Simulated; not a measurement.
# Ionisation of Hf: one atom, several choices of exchange strength α

How much does the choice of exchange strength α matter for taking an electron from Hf? Both Hf ([Xe] 4f14 5d2 6s2) and Hf⁺ ([Xe] 4f14 5d1 6s2) are run for each choice.

Program: a radial shooting solver on a logarithmic mesh, Libxc functionals. Level of theory: scalar-relativistic Kohn-Sham, spin-polarised, spherical densities, point nucleus; open shells are filled with parallel spins first. These are calculated values, not measurements, unless marked.

**1. What is computed**

```
element       : hafnium (Z = 72)
charge        : 0
electrons     : 72
configuration : [Xe] 4f14 5d2 6s2
ion           : Hf⁺, [Xe] 4f14 5d1 6s2
choices       : α = 0.563; α = 0.573; α = 0.667; α = 0.727; α = 0.851; α = 0.935
```

The outer shells:

Hf
```
[Xe] core
4f [↑↓][↑↓][↑↓][↑↓][↑↓][↑↓][↑↓]
5d [↑ ][↑ ][  ][  ][  ]
6s [↑↓]
```

Hf⁺
```
[Xe] core
4f [↑↓][↑↓][↑↓][↑↓][↑↓][↑↓][↑↓]
5d [↑ ][  ][  ][  ][  ]
6s [↑↓]
```

**2. α = 0.563: Hf**

Input:

```text
Z 72
configuration [Xe] 4f14 5d2 6s2
relativity scalar-relativistic
functional xalpha 0.563
spin polarised
nucleus point
c 137.035999084
```

**3. α = 0.563: Hf⁺**

Input:

```text
Z 72
configuration [Xe] 4f14 5d1 6s2
relativity scalar-relativistic
functional xalpha 0.563
spin polarised
nucleus point
c 137.035999084
```

**4. α = 0.573: Hf**

Input:

```text
Z 72
configuration [Xe] 4f14 5d2 6s2
relativity scalar-relativistic
functional xalpha 0.573
spin polarised
nucleus point
c 137.035999084
```

**5. α = 0.573: Hf⁺**

Input:

```text
Z 72
configuration [Xe] 4f14 5d1 6s2
relativity scalar-relativistic
functional xalpha 0.573
spin polarised
nucleus point
c 137.035999084
```

**6. α = 0.667: Hf**

Input:

```text
Z 72
configuration [Xe] 4f14 5d2 6s2
relativity scalar-relativistic
functional xalpha 0.667
spin polarised
nucleus point
c 137.035999084
```

**7. α = 0.667: Hf⁺**

Input:

```text
Z 72
configuration [Xe] 4f14 5d1 6s2
relativity scalar-relativistic
functional xalpha 0.667
spin polarised
nucleus point
c 137.035999084
```

**8. α = 0.727: Hf**

Input:

```text
Z 72
configuration [Xe] 4f14 5d2 6s2
relativity scalar-relativistic
functional xalpha 0.727
spin polarised
nucleus point
c 137.035999084
```

**9. α = 0.727: Hf⁺**

Input:

```text
Z 72
configuration [Xe] 4f14 5d1 6s2
relativity scalar-relativistic
functional xalpha 0.727
spin polarised
nucleus point
c 137.035999084
```

**10. α = 0.851: Hf**

Input:

```text
Z 72
configuration [Xe] 4f14 5d2 6s2
relativity scalar-relativistic
functional xalpha 0.851
spin polarised
nucleus point
c 137.035999084
```

**11. α = 0.851: Hf⁺**

Input:

```text
Z 72
configuration [Xe] 4f14 5d1 6s2
relativity scalar-relativistic
functional xalpha 0.851
spin polarised
nucleus point
c 137.035999084
```

**12. α = 0.935: Hf**

Input:

```text
Z 72
configuration [Xe] 4f14 5d2 6s2
relativity scalar-relativistic
functional xalpha 0.935
spin polarised
nucleus point
c 137.035999084
```

**13. α = 0.935: Hf⁺**

Input:

```text
Z 72
configuration [Xe] 4f14 5d1 6s2
relativity scalar-relativistic
functional xalpha 0.935
spin polarised
nucleus point
c 137.035999084
```

Before running it: what results should come out? Wanted: for each run, exchange strength α; E(Hf); Δ-SCF; −ε(HOMO); <r> HOMO; error.

As calculated:

```tsv
exchange strength α	E(Hf) (hartree)	Δ-SCF (eV)	−ε(HOMO) (eV)	<r> HOMO (bohr)	error (eV)
α = 0.563	-15016.4349	5.025	1.576	2.681	-1.80
α = 0.573	-15020.8081	5.120	1.650	2.663	-1.70
α = 0.667	-15061.9856	6.059	2.396	2.514	-0.77
α = 0.727	-15088.3343	6.695	2.921	2.434	-0.13
α = 0.851	-15142.9486	8.098	4.112	2.295	+1.27
α = 0.935	-15180.0678	9.113	4.874	3.455	+2.29
```

What this shows: The NIST Atomic Spectra Database lists 6.825 eV (measured). The smallest miss is that of α = 0.727 (-0.13 eV), the largest that of α = 0.935 (+2.29 eV). The ionisation energies span 4.09 eV, the total energies of Hf 4453 eV: most of the change in the total cancels in the difference. α = 2/3 is LDA exchange; there is no correlation term. The tabulated value is met near α = 0.74. Open shells are spherical and high-spin; term and fine-structure splittings are not resolved. Spin-orbit splitting is averaged out at the scalar-relativistic level. The highest level changes shell from one choice to another, so −ε(HOMO) and Δ-SCF need not concern the same electron.

**Sources of the measured values.**

NIST Atomic Spectra Database reports: ionisation energy of Hf 6.82507 eV.

Cost: 12 timed runs behind this took 0.41 to 0.45 s of wall time each (median 0.43 s), on one thread (processor not recorded).
